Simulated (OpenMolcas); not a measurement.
# SiHCl3 (trichlorosilane) at X3LYP/aug-pcseg-1 (Cholesky decomposition)

Aim: the vertical ionisation energy of SiHCl3 (trichlorosilane) at X3LYP/aug-pcseg-1 (Cholesky decomposition), from 2 runs. 

The results are computed with OpenMolcas 26.06.

**Experimental background.**

From NIST CCCBDB, for the gas: dipole moment 0.86 D.

The results are compared with them further down.

**1. The structure to begin with**

SiHCl3 has 5 atoms, charge 0, and is taken as a singlet. SMILES: `Cl[SiH](Cl)Cl`. The coordinates come from a PBE0-D4/def2-TZVP relaxation.

Bond lengths: Cl1–Si2 2.030 Å, Si2–Cl3 2.030 Å, Si2–Cl4 2.030 Å, Si2–H5 1.469 Å. Angles: Cl1–Si2–Cl3 109.5°, Cl1–Si2–Cl4 109.5°, Cl3–Si2–Cl4 109.5°, Cl1–Si2–H5 109.5°, Cl3–Si2–H5 109.4°, Cl4–Si2–H5 109.4°.

**2. The energy at X3LYP/aug-pcseg-1 (Cholesky decomposition)**

job.input

```
* Cl3HSi Kohn-Sham DFT
&GATEWAY
BasLib=$CurrDir
Coord
5
bohr
Cl     3.19539460    -1.07984620     1.68540894
Si    -0.15363473    -0.02398062     0.14256094
Cl     0.03344815     3.65416341    -0.92840355
Cl    -0.89954743    -2.21196222    -2.91809618
H     -2.17566058    -0.33837436     2.01851096
Basis=aug-pcseg-1
Group=NoSym
&SEWARD
Low
&SCF
KSDFT=HYB_GGA_XC_X3LYP
PrOrbitals=0
```

The basis set aug-pcseg-1 is read from a file made from the Basis Set Exchange's data (not shown).

Started as:

```
export MOLCAS_MEM=1860
pymolcas job.input > job.log
```

The program printed:

```text
--- Start Module: gateway ---
[...]
--- Stop Module: gateway /rc=_RC_ALL_IS_WELL_ ---
--- Start Module: seward ---
[...]
      Basis functions          117
--- Stop Module: seward /rc=_RC_ALL_IS_WELL_ ---
[...]
--- Start Module: scf ---
[...]
       Convergence after  10 Iterations
[...]
::    Total KS-DFT energy                           -1670.6619860853
[...]
      Total spin, S                                     0.0000000000
[...]
      Total electronic charge=   66.000000
      Total            charge=   -0.000000
[...]
      Dipole Moment (debye):
      Origin of the operator (angstrom)=    0.2963    0.0461   -0.2749
                   X= -6.3086E-01               Y= -9.8306E-02               Z=  5.8536E-01           Total=  8.6620E-01
      Quadrupole Moment (debye*angstrom):
[...]
--- Stop Module: scf /rc=_RC_ALL_IS_WELL_ ---
[...]
```

Wall time 11 s (1 thread of Arm Neoverse V1, shared host); peak memory 0.094 GiB.

**3. The doublet cation**

job.input

```
&GATEWAY
BASLIB=$CurrDir
COORD
5
bohr
Cl     3.19539460    -1.07984620     1.68540894
Si    -0.15363473    -0.02398062     0.14256094
Cl     0.03344815     3.65416341    -0.92840355
Cl    -0.89954743    -2.21196222    -2.91809618
H     -2.17566058    -0.33837436     2.01851096
BASIS=aug-pcseg-1
GROUP=NoSym
&SEWARD
LOW
&SCF
UHF
CHARGE=1
SPIN=2
KSDFT=HYB_GGA_XC_X3LYP
PRORBITALS=0
```

The basis set aug-pcseg-1 is read from a file made from the Basis Set Exchange's data (not shown).

Started as:

```
export MOLCAS_MEM=1860
pymolcas job.input > job.log
```

The program printed:

```text
--- Start Module: gateway ---
[...]
--- Stop Module: gateway /rc=_RC_ALL_IS_WELL_ ---
--- Start Module: seward ---
[...]
      Basis functions          117
--- Stop Module: seward /rc=_RC_ALL_IS_WELL_ ---
[...]
--- Start Module: scf ---
[...]
       Convergence after  17 Iterations
[...]
::    Total KS-DFT energy                           -1670.2433527661
[...]
      Total spin, S                                     0.5025118694
[...]
      Total electronic charge=   65.000000
      Total            charge=    1.000000
[...]
      Dipole Moment (debye):
      Origin of the operator (angstrom)=    0.2963    0.0461   -0.2749
                   X= -5.6591E-01               Y= -8.7883E-02               Z=  5.2466E-01           Total=  7.7669E-01
      Center of Charge (angstrom)
[...]
--- Stop Module: scf /rc=_RC_ALL_IS_WELL_ ---
[...]
```

Wall time 26 s (1 thread of Arm Neoverse V1, shared host); peak memory 0.095 GiB.

**4. Results**

At X3LYP/aug-pcseg-1 (Cholesky decomposition):

```
                                          quantity           value
                      singlet SiHCl3: total energy  -1670.66199 Eh
                     singlet SiHCl3: dipole moment          0.87 D
                       singlet SiHCl3: HOMO energy        -9.21 eV
                       singlet SiHCl3: LUMO energy        -0.59 eV
                     singlet SiHCl3: HOMO–LUMO gap         8.61 eV
                      doublet cation: total energy  -1670.24335 Eh
doublet cation: HOMO energy (highest over α and β)       -15.14 eV
 doublet cation: LUMO energy (lowest over α and β)       -13.60 eV
                              doublet cation: ⟨S²⟩           0.755
vertical ionisation energy (to the doublet cation)       11.392 eV
```

What this shows: Removing an electron at fixed nuclei costs 11.39 eV (263 kcal/mol). The negative HOMO energy of the first species, 9.21 eV, lies 2.18 eV below that difference. At X3LYP/aug-pcseg-1: Experiment gives 0.86 D for the dipole moment (NIST CCCBDB), so the computed value is within 0.01 D. Mulliken charges (doublet cation) run from -0.23 on Cl1 to +1.60 on Si2; in a basis this large or diffuse they mean little.
